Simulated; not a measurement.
# ZrH2 (triplet): r2SCAN, B97M-V over a scan of the scale of all distances, def2-SVP

Aim: run ZrH2 (triplet) with these functionals over a scan of the scale of all distances, and hold them against the top wave-function level at the same points.

Method: def2-SVP, all electrons in the functionals; program: unnamed code, Gaussian basis.

The runs, in order: r2SCAN, B97M-V, at 0.873; 1.000; 1.115; 1.324; 1.519; 1.770; 1.972; 2.404 (not every functional at every point).

21 further runs of the same task are left out: 8 for a known fault of the program, 13 that didn't finish.

## (1) What is computed

The geometry derives from a PBE0/def2-TZVP stationary point (not a proven minimum). All distances are scaled together. No spin-orbit coupling is included. Elements past krypton take def2 core potentials.

3 atoms, charge 0, spin multiplicity 3.

Atoms are counted from 1 here; the program's logs count them from 0.

Bond lengths: Zr1–H2 1.963 Å, Zr1–H3 1.963 Å. Angles: H2–Zr1–H3 180.0°.

No dispersion term is added; B97M-V holds VV10 nonlocal correlation.

The geometry shown and the zero of energy belong to the point 1.000. The yardstick, FCI, and other wave-function levels (R restricted, U unrestricted, valence and pair active spaces) come from earlier runs.

## (2) r2SCAN, 0.873

Contents of in.yaml:

```yaml
crystal:
  periodic: [false, false, false]
  atoms:
    - {symbol: Zr, position_ang: [0.000000, 0.000000, 0.000000]}
    - {symbol: H, position_ang: [0.000000, 0.000000, -1.713961]}
    - {symbol: H, position_ang: [0.000000, 0.000000, 1.713961]}
basis:
  gaussian: {orbitals: def2-SVP}
magnetization: {spin_polarized: true, initial_magnetization: 2}
hamiltonian: {xc: {name: r2SCAN}}
output: {forces: true}
```

Run with:

```sh
dft run in.yaml --threads 1 --pin off --events-out ev --progress --plain --max-ram 2393MiB
```

Log, cut to the lines that bear on the results:

```text
Functional definition: r2SCAN
  name "r2SCAN"
  cite "Furness, Kaplan, Ning, Perdew & Sun, J. Phys. Chem. Lett. 11, 8208 (2020) doi:10.1021/acs.jpclett.0c02405"
  cite "Furness, Kaplan, Ning, Perdew & Sun, J. Phys. Chem. Lett. 11, 9248 (2020) doi:10.1021/acs.jpclett.0c03077"
  parent r2scan
[...]
394 factors; their error is unknown
[...]
mean field -1307.89809280 eV, -48.0643683854 hartree, gradient 8.5e-6 eV, S^2 2.002342; 25 other end points of the search recorded, 0 dependent functions left out
[...]
reference -1307.89812516 eV, -48.0643695744 hartree; 8, 6 occupied and 33, 35 virtual orbitals, 394 factors
Total energy: -1307.89812516 eV, -48.0643695744 hartree
Atom 0 at     0.000000     0.000000     0.000000 Å, force     0.000000    -0.000000    -0.000000 eV/Å
Atom 1 at     0.000000     0.000000    -1.713961 Å, force    -0.000000     0.000000    -3.631146 eV/Å
Atom 2 at     0.000000     0.000000     1.713961 Å, force    -0.000000     0.000000     3.631146 eV/Å
Dipole moment:    -0.000000     0.000000    -0.000000 e Å
```

Run time: 46 s. Hardware: 1 thread of Arm Neoverse V1, shared host.

From the report: ⟨S²⟩ of the determinant 2.002 (pure triplet: 2.00).

## (3) r2SCAN, 1.000

Contents of in.yaml:

```yaml
crystal:
  periodic: [false, false, false]
  atoms:
    - {symbol: Zr, position_ang: [0.000000, 0.000000, 0.000000]}
    - {symbol: H, position_ang: [0.000000, 0.000000, -1.963300]}
    - {symbol: H, position_ang: [0.000000, 0.000000, 1.963300]}
basis:
  gaussian: {orbitals: def2-SVP}
magnetization: {spin_polarized: true, initial_magnetization: 2}
hamiltonian: {xc: {name: r2SCAN}}
```

Same command.

Log, cut to the lines that bear on the results:

```text
Functional definition: r2SCAN
  name "r2SCAN"
  cite "Furness, Kaplan, Ning, Perdew & Sun, J. Phys. Chem. Lett. 11, 8208 (2020) doi:10.1021/acs.jpclett.0c02405"
  cite "Furness, Kaplan, Ning, Perdew & Sun, J. Phys. Chem. Lett. 11, 9248 (2020) doi:10.1021/acs.jpclett.0c03077"
  parent r2scan
[...]
394 factors; their error is unknown
[...]
mean field -1308.68403781 eV, -48.0932513316 hartree, gradient 1.6e-6 eV, S^2 2.003373; 19 other end points of the search recorded, 0 dependent functions left out
reference -1308.68407134 eV, -48.0932525640 hartree; 8, 6 occupied and 33, 35 virtual orbitals, 394 factors
Total energy: -1308.68407134 eV, -48.0932525640 hartree
```

Run time: 50 s. Hardware: 1 thread of Arm Neoverse V1, shared host.

From the report: ⟨S²⟩ of the determinant 2.003 (pure triplet: 2.00).

## (4) r2SCAN, 1.115

Contents of in.yaml:

```yaml
crystal:
  periodic: [false, false, false]
  atoms:
    - {symbol: Zr, position_ang: [0.000000, 0.000000, 0.000000]}
    - {symbol: H, position_ang: [0.000000, 0.000000, -2.189079]}
    - {symbol: H, position_ang: [0.000000, 0.000000, 2.189079]}
basis:
  gaussian: {orbitals: def2-SVP}
magnetization: {spin_polarized: true, initial_magnetization: 2}
hamiltonian: {xc: {name: r2SCAN}}
```

Same command.

Log, cut to the lines that bear on the results:

```text
Functional definition: r2SCAN
  name "r2SCAN"
  cite "Furness, Kaplan, Ning, Perdew & Sun, J. Phys. Chem. Lett. 11, 8208 (2020) doi:10.1021/acs.jpclett.0c02405"
  cite "Furness, Kaplan, Ning, Perdew & Sun, J. Phys. Chem. Lett. 11, 9248 (2020) doi:10.1021/acs.jpclett.0c03077"
  parent r2scan
[...]
394 factors; their error is unknown
[...]
mean field -1308.31496066 eV, -48.0796879966 hartree, gradient 4.1e-6 eV, S^2 2.005147; 18 other end points of the search recorded, 0 dependent functions left out
reference -1308.31499542 eV, -48.0796892740 hartree; 8, 6 occupied and 33, 35 virtual orbitals, 394 factors
Total energy: -1308.31499542 eV, -48.0796892740 hartree
```

Wall time 40 s (1 thread of Arm Neoverse V1, shared host).

From the report: ⟨S²⟩ of the determinant 2.005 (pure triplet: 2.00).

From 1.000: +8.5 kcal/mol.

## (5) r2SCAN, 1.324

Contents of in.yaml:

```yaml
crystal:
  periodic: [false, false, false]
  atoms:
    - {symbol: Zr, position_ang: [0.000000, 0.000000, 0.000000]}
    - {symbol: H, position_ang: [0.000000, 0.000000, -2.599409]}
    - {symbol: H, position_ang: [0.000000, 0.000000, 2.599409]}
basis:
  gaussian: {orbitals: def2-SVP}
magnetization: {spin_polarized: true, initial_magnetization: 2}
hamiltonian: {xc: {name: r2SCAN}}
output: {forces: true}
```

The command is unchanged.

Log, cut to the lines that bear on the results:

```text
Functional definition: r2SCAN
  name "r2SCAN"
  cite "Furness, Kaplan, Ning, Perdew & Sun, J. Phys. Chem. Lett. 11, 8208 (2020) doi:10.1021/acs.jpclett.0c02405"
  cite "Furness, Kaplan, Ning, Perdew & Sun, J. Phys. Chem. Lett. 11, 9248 (2020) doi:10.1021/acs.jpclett.0c03077"
  parent r2scan
[...]
394 factors; their error is unknown
[...]
mean field -1306.73979202 eV, -48.0218016168 hartree, gradient 3.9e-6 eV, S^2 2.016200; 21 other end points of the search recorded, 0 dependent functions left out
[...]
reference -1306.73982777 eV, -48.0218029306 hartree; 8, 6 occupied and 33, 35 virtual orbitals, 394 factors
Total energy: -1306.73982777 eV, -48.0218029306 hartree
Atom 0 at     0.000000     0.000000     0.000000 Å, force    -0.000000     0.000000     0.000000 eV/Å
Atom 1 at     0.000000     0.000000    -2.599409 Å, force     0.000000    -0.000000     2.129303 eV/Å
Atom 2 at     0.000000     0.000000     2.599409 Å, force     0.000000    -0.000000    -2.129303 eV/Å
Dipole moment:    -0.000000     0.000000    -0.000000 e Å
```

It took 52 s on 1 thread of Arm Neoverse V1, shared host.

From the report: ⟨S²⟩ of the determinant 2.016 (pure triplet: 2.00).

From 1.000: +44.8 kcal/mol.

## (6) r2SCAN, 1.519

Contents of in.yaml:

```yaml
crystal:
  periodic: [false, false, false]
  atoms:
    - {symbol: Zr, position_ang: [0.000000, 0.000000, 0.000000]}
    - {symbol: H, position_ang: [0.000000, 0.000000, -2.982253]}
    - {symbol: H, position_ang: [0.000000, 0.000000, 2.982253]}
basis:
  gaussian: {orbitals: def2-SVP}
magnetization: {spin_polarized: true, initial_magnetization: 2}
hamiltonian: {xc: {name: r2SCAN}}
output: {forces: true}
```

The command is unchanged.

Log, cut to the lines that bear on the results:

```text
Functional definition: r2SCAN
  name "r2SCAN"
  cite "Furness, Kaplan, Ning, Perdew & Sun, J. Phys. Chem. Lett. 11, 8208 (2020) doi:10.1021/acs.jpclett.0c02405"
  cite "Furness, Kaplan, Ning, Perdew & Sun, J. Phys. Chem. Lett. 11, 9248 (2020) doi:10.1021/acs.jpclett.0c03077"
  parent r2scan
[...]
394 factors; their error is unknown
[...]
mean field -1305.27474598 eV, -47.9679621679 hartree, gradient 1.6e-6 eV, S^2 2.874527; 40 other end points of the search recorded, 0 dependent functions left out
[...]
reference -1305.27478320 eV, -47.9679635357 hartree; 8, 6 occupied and 33, 35 virtual orbitals, 394 factors
WARN: the results are in doubt because the forces break the atoms' symmetry
Total energy: -1305.27478320 eV, -47.9679635357 hartree
Atom 0 at     0.000000     0.000000     0.000000 Å, force     0.000000     0.271334    -0.007434 eV/Å
Atom 1 at     0.000000     0.000000    -2.982253 Å, force    -0.000000    -0.135667     1.251035 eV/Å
Atom 2 at     0.000000     0.000000     2.982253 Å, force    -0.000000    -0.135667    -1.243601 eV/Å
Dipole moment:    -0.000000     0.109989     0.011841 e Å
In doubt: the forces break the atoms' symmetry
```

Run time: 2 min. Hardware: 1 thread of Arm Neoverse V1, shared host.

From the report: ⟨S²⟩ of the determinant 2.875 (pure triplet: 2.00). The determinant is far from a pure spin state, so its energy mixes those of several spin states (harmless only where they are near-degenerate, as at dissociation). The program marks this result as in doubt; its last lines say why.

From 1.000: +78.6 kcal/mol.

## (7) r2SCAN, 1.770

Contents of in.yaml:

```yaml
crystal:
  periodic: [false, false, false]
  atoms:
    - {symbol: Zr, position_ang: [0.000000, 0.000000, 0.000000]}
    - {symbol: H, position_ang: [0.000000, 0.000000, -3.475041]}
    - {symbol: H, position_ang: [0.000000, 0.000000, 3.475041]}
basis:
  gaussian: {orbitals: def2-SVP}
magnetization: {spin_polarized: true, initial_magnetization: 2}
hamiltonian: {xc: {name: r2SCAN}}
output: {forces: true}
```

Same command.

Log, cut to the lines that bear on the results:

```text
Functional definition: r2SCAN
  name "r2SCAN"
  cite "Furness, Kaplan, Ning, Perdew & Sun, J. Phys. Chem. Lett. 11, 8208 (2020) doi:10.1021/acs.jpclett.0c02405"
  cite "Furness, Kaplan, Ning, Perdew & Sun, J. Phys. Chem. Lett. 11, 9248 (2020) doi:10.1021/acs.jpclett.0c03077"
  parent r2scan
[...]
394 factors; their error is unknown
[...]
mean field -1304.47059487 eV, -47.9384101594 hartree, gradient 1.2e-6 eV, S^2 3.504556; 39 other end points of the search recorded, 0 dependent functions left out
[...]
reference -1304.47062814 eV, -47.9384113821 hartree; 8, 6 occupied and 33, 35 virtual orbitals, 394 factors
Total energy: -1304.47062814 eV, -47.9384113821 hartree
Atom 0 at     0.000000     0.000000     0.000000 Å, force     0.000000    -0.000000     0.000000 eV/Å
Atom 1 at     0.000000     0.000000    -3.475041 Å, force     0.000000     0.000000     0.551816 eV/Å
Atom 2 at     0.000000     0.000000     3.475041 Å, force    -0.000000    -0.000000    -0.551816 eV/Å
Dipole moment:    -0.000000    -0.000000    -0.000000 e Å
```

Run time: 96 s. Hardware: 1 thread of Arm Neoverse V1, shared host.

From the report: ⟨S²⟩ of the determinant 3.505 (pure triplet: 2.00). The determinant is far from a pure spin state, so its energy mixes those of several spin states (harmless only where they are near-degenerate, as at dissociation).

From 1.000: +97.2 kcal/mol.

## (8) r2SCAN, 1.972

Contents of in.yaml:

```yaml
crystal:
  periodic: [false, false, false]
  atoms:
    - {symbol: Zr, position_ang: [0.000000, 0.000000, 0.000000]}
    - {symbol: H, position_ang: [0.000000, 0.000000, -3.871628]}
    - {symbol: H, position_ang: [0.000000, 0.000000, 3.871628]}
basis:
  gaussian: {orbitals: def2-SVP}
magnetization: {spin_polarized: true, initial_magnetization: 2}
hamiltonian: {xc: {name: r2SCAN}}
output: {forces: true}
```

Same command.

Log, cut to the lines that bear on the results:

```text
Functional definition: r2SCAN
  name "r2SCAN"
  cite "Furness, Kaplan, Ning, Perdew & Sun, J. Phys. Chem. Lett. 11, 8208 (2020) doi:10.1021/acs.jpclett.0c02405"
  cite "Furness, Kaplan, Ning, Perdew & Sun, J. Phys. Chem. Lett. 11, 9248 (2020) doi:10.1021/acs.jpclett.0c03077"
  parent r2scan
[...]
394 factors; their error is unknown
[...]
mean field -1304.11818600 eV, -47.9254593724 hartree, gradient 1.3e-6 eV, S^2 3.662862; 32 other end points of the search recorded, 0 dependent functions left out
[...]
reference -1304.11821858 eV, -47.9254605698 hartree; 8, 6 occupied and 33, 35 virtual orbitals, 394 factors
Total energy: -1304.11821858 eV, -47.9254605698 hartree
Atom 0 at     0.000000     0.000000     0.000000 Å, force     0.000000     0.000000    -0.000000 eV/Å
Atom 1 at     0.000000     0.000000    -3.871628 Å, force    -0.000000    -0.000000     0.349288 eV/Å
Atom 2 at     0.000000     0.000000     3.871628 Å, force     0.000000     0.000000    -0.349288 eV/Å
Dipole moment:     0.000000    -0.000000     0.000000 e Å
```

It took 1.9 min on 1 thread of Arm Neoverse V1, shared host.

From the report: ⟨S²⟩ of the determinant 3.663 (pure triplet: 2.00). The determinant is far from a pure spin state, so its energy mixes those of several spin states (harmless only where they are near-degenerate, as at dissociation).

From 1.000: +105.3 kcal/mol.

## (9) r2SCAN, 2.404

Contents of in.yaml:

```yaml
crystal:
  periodic: [false, false, false]
  atoms:
    - {symbol: Zr, position_ang: [0.000000, 0.000000, 0.000000]}
    - {symbol: H, position_ang: [0.000000, 0.000000, -4.719773]}
    - {symbol: H, position_ang: [0.000000, 0.000000, 4.719773]}
basis:
  gaussian: {orbitals: def2-SVP}
magnetization: {spin_polarized: true, initial_magnetization: 2}
hamiltonian: {xc: {name: r2SCAN}}
```

The command is unchanged.

Log, cut to the lines that bear on the results:

```text
Functional definition: r2SCAN
  name "r2SCAN"
  cite "Furness, Kaplan, Ning, Perdew & Sun, J. Phys. Chem. Lett. 11, 8208 (2020) doi:10.1021/acs.jpclett.0c02405"
  cite "Furness, Kaplan, Ning, Perdew & Sun, J. Phys. Chem. Lett. 11, 9248 (2020) doi:10.1021/acs.jpclett.0c03077"
  parent r2scan
[...]
394 factors; their error is unknown
[...]
mean field -1303.74746532 eV, -47.9118356386 hartree, gradient 2.2e-6 eV, S^2 3.844582; 40 other end points of the search recorded, 0 dependent functions left out
reference -1303.74749671 eV, -47.9118367924 hartree; 8, 6 occupied and 33, 35 virtual orbitals, 394 factors
Total energy: -1303.74749671 eV, -47.9118367924 hartree
```

Run time: 3.1 min. Hardware: 1 thread of Arm Neoverse V1, shared host.

From the report: ⟨S²⟩ of the determinant 3.845 (pure triplet: 2.00). The determinant is far from a pure spin state, so its energy mixes those of several spin states (harmless only where they are near-degenerate, as at dissociation).

From 1.000: +113.8 kcal/mol.

## (10) B97M-V, 0.873

Contents of in.yaml:

```yaml
crystal:
  periodic: [false, false, false]
  atoms:
    - {symbol: Zr, position_ang: [0.000000, 0.000000, 0.000000]}
    - {symbol: H, position_ang: [0.000000, 0.000000, -1.713961]}
    - {symbol: H, position_ang: [0.000000, 0.000000, 1.713961]}
basis:
  gaussian: {orbitals: def2-SVP}
magnetization: {spin_polarized: true, initial_magnetization: 2}
hamiltonian: {xc: {name: B97M-V}}
```

The command is unchanged.

Log, cut to the lines that bear on the results:

```text
Functional definition: B97M-V
  name "B97M-V"
  cite "Mardirossian & Head-Gordon, J. Chem. Phys. 142, 074111 (2015) doi:10.1063/1.4907719"
  cite "Becke, J. Chem. Phys. 107, 8554 (1997) doi:10.1063/1.475007"
  cite "Vydrov & Van Voorhis, J. Chem. Phys. 133, 244103 (2010) doi:10.1063/1.3521275"
  # Of w^i u^j: cxij and so on, Table III.
[...]
  gx(w, u) = cx00 + cx01*u + cx02*u^2 + (cx10 + cx11*u)*w
  gss(w, u) = css00 + css02*u^2 + css10*w + (css32*w^3 + css42*w^4)*u^2
  gos(w, u) = cos00 + cos01*u + cos03*u^3 + cos10*w + cos32*w^3*u^2
[...]
      + integral(e_c_pw_mod_opposite_spin*gos(b97_w_opposite, b97_u_opposite)) + vv10(b, c)
394 factors; their error is unknown
[...]
mean field -1307.92071581 eV, -48.0651997656 hartree, gradient 3.1e-5 eV, S^2 2.002720; 15 other end points of the search recorded, 0 dependent functions left out
reference -1307.92077909 eV, -48.0652020911 hartree; 8, 6 occupied and 33, 35 virtual orbitals, 394 factors
Total energy: -1307.92077909 eV, -48.0652020911 hartree
```

Run time: 45 s. Hardware: 1 thread of Arm Neoverse V1, shared host.

From the report: ⟨S²⟩ of the determinant 2.003 (pure triplet: 2.00).

## (11) B97M-V, 1.000

Contents of in.yaml:

```yaml
crystal:
  periodic: [false, false, false]
  atoms:
    - {symbol: Zr, position_ang: [0.000000, 0.000000, 0.000000]}
    - {symbol: H, position_ang: [0.000000, 0.000000, -1.963300]}
    - {symbol: H, position_ang: [0.000000, 0.000000, 1.963300]}
basis:
  gaussian: {orbitals: def2-SVP}
magnetization: {spin_polarized: true, initial_magnetization: 2}
hamiltonian: {xc: {name: B97M-V}}
```

Same command.

Log, cut to the lines that bear on the results:

```text
Functional definition: B97M-V
  name "B97M-V"
  cite "Mardirossian & Head-Gordon, J. Chem. Phys. 142, 074111 (2015) doi:10.1063/1.4907719"
  cite "Becke, J. Chem. Phys. 107, 8554 (1997) doi:10.1063/1.475007"
  cite "Vydrov & Van Voorhis, J. Chem. Phys. 133, 244103 (2010) doi:10.1063/1.3521275"
  # Of w^i u^j: cxij and so on, Table III.
[...]
  gx(w, u) = cx00 + cx01*u + cx02*u^2 + (cx10 + cx11*u)*w
  gss(w, u) = css00 + css02*u^2 + css10*w + (css32*w^3 + css42*w^4)*u^2
  gos(w, u) = cos00 + cos01*u + cos03*u^3 + cos10*w + cos32*w^3*u^2
[...]
      + integral(e_c_pw_mod_opposite_spin*gos(b97_w_opposite, b97_u_opposite)) + vv10(b, c)
394 factors; their error is unknown
[...]
mean field -1308.78174490 eV, -48.0968420009 hartree, gradient 3.5e-6 eV, S^2 2.003936; 11 other end points of the search recorded, 0 dependent functions left out
reference -1308.78181119 eV, -48.0968444371 hartree; 8, 6 occupied and 33, 35 virtual orbitals, 394 factors
Total energy: -1308.78181119 eV, -48.0968444371 hartree
```

Run time: 42 s. Hardware: 1 thread of Arm Neoverse V1, shared host.

From the report: ⟨S²⟩ of the determinant 2.004 (pure triplet: 2.00).

## (12) B97M-V, 1.115

Contents of in.yaml:

```yaml
crystal:
  periodic: [false, false, false]
  atoms:
    - {symbol: Zr, position_ang: [0.000000, 0.000000, 0.000000]}
    - {symbol: H, position_ang: [0.000000, 0.000000, -2.189079]}
    - {symbol: H, position_ang: [0.000000, 0.000000, 2.189079]}
basis:
  gaussian: {orbitals: def2-SVP}
magnetization: {spin_polarized: true, initial_magnetization: 2}
hamiltonian: {xc: {name: B97M-V}}
```

The command is unchanged.

Log:

```text
Functional definition: B97M-V
  name "B97M-V"
  cite "Mardirossian & Head-Gordon, J. Chem. Phys. 142, 074111 (2015) doi:10.1063/1.4907719"
  cite "Becke, J. Chem. Phys. 107, 8554 (1997) doi:10.1063/1.475007"
  cite "Vydrov & Van Voorhis, J. Chem. Phys. 133, 244103 (2010) doi:10.1063/1.3521275"
  # Of w^i u^j: cxij and so on, Table III.
  parameter cx00 = 1.000
  parameter cx01 = 1.308
  parameter cx02 = 1.901
  parameter cx10 = 0.416
  parameter cx11 = 3.070
  parameter css00 = 1.000
  parameter css02 = -1.855
  parameter css10 = -5.668
  parameter css32 = -20.497
  parameter css42 = -20.364
  parameter cos00 = 1.000
  parameter cos01 = 1.573
  parameter cos03 = -6.298
  parameter cos10 = 2.535
  parameter cos32 = -6.427
  parameter b = 6.0
  parameter c = 0.01
  gx(w, u) = cx00 + cx01*u + cx02*u^2 + (cx10 + cx11*u)*w
  gss(w, u) = css00 + css02*u^2 + css10*w + (css32*w^3 + css42*w^4)*u^2
  gos(w, u) = cos00 + cos01*u + cos03*u^3 + cos10*w + cos32*w^3*u^2
  exchange = spin_sum(e_x_unif_s*gx(b97_w, b97_u_x))
  correlation = spin_sum(e_c_pw_mod_same_spin*gss(b97_w, b97_u_same))
      + integral(e_c_pw_mod_opposite_spin*gos(b97_w_opposite, b97_u_opposite)) + vv10(b, c)
394 factors; their error is unknown
mean field evaluation 1: about -1305.4766 eV, gradient 1.2e1 eV
mean field evaluation 2: about -1300.3571 eV, gradient 1.9e1 eV
mean field evaluation 4: about -1307.7879 eV, gradient 3.6e0 eV
mean field evaluation 8: about -1307.9254 eV, gradient 1.1e-1 eV
mean field evaluation 16: about -1307.9256 eV, gradient 1.3e-4 eV
mean field evaluation 32: about -1307.6449 eV, gradient 3.9e0 eV
mean field evaluation 64: about -1307.7694 eV, gradient 2.8e-3 eV
mean field evaluation 96: about -1307.7694 eV, gradient 1.1e-5 eV
mean field evaluation 128: about -1307.7880 eV, gradient 5.7e-1 eV
mean field evaluation 160: about -1308.4857 eV, gradient 7.1e-1 eV
mean field evaluation 192: about -1307.8437 eV, gradient 7.1e-1 eV
mean field -1308.48441313 eV, -48.0859152598 hartree, gradient 2.9e-6 eV, S^2 2.005961; 20 other end points of the search recorded, 0 dependent functions left out
reference -1308.48448128 eV, -48.0859177645 hartree; 8, 6 occupied and 33, 35 virtual orbitals, 394 factors
Total energy: -1308.48448128 eV, -48.0859177645 hartree
```

Wall time 69 s (1 thread of Arm Neoverse V1, shared host).

From the report: ⟨S²⟩ of the determinant 2.006 (pure triplet: 2.00).

From 1.000: +6.9 kcal/mol.

(Part 1 of 2 ends here.)
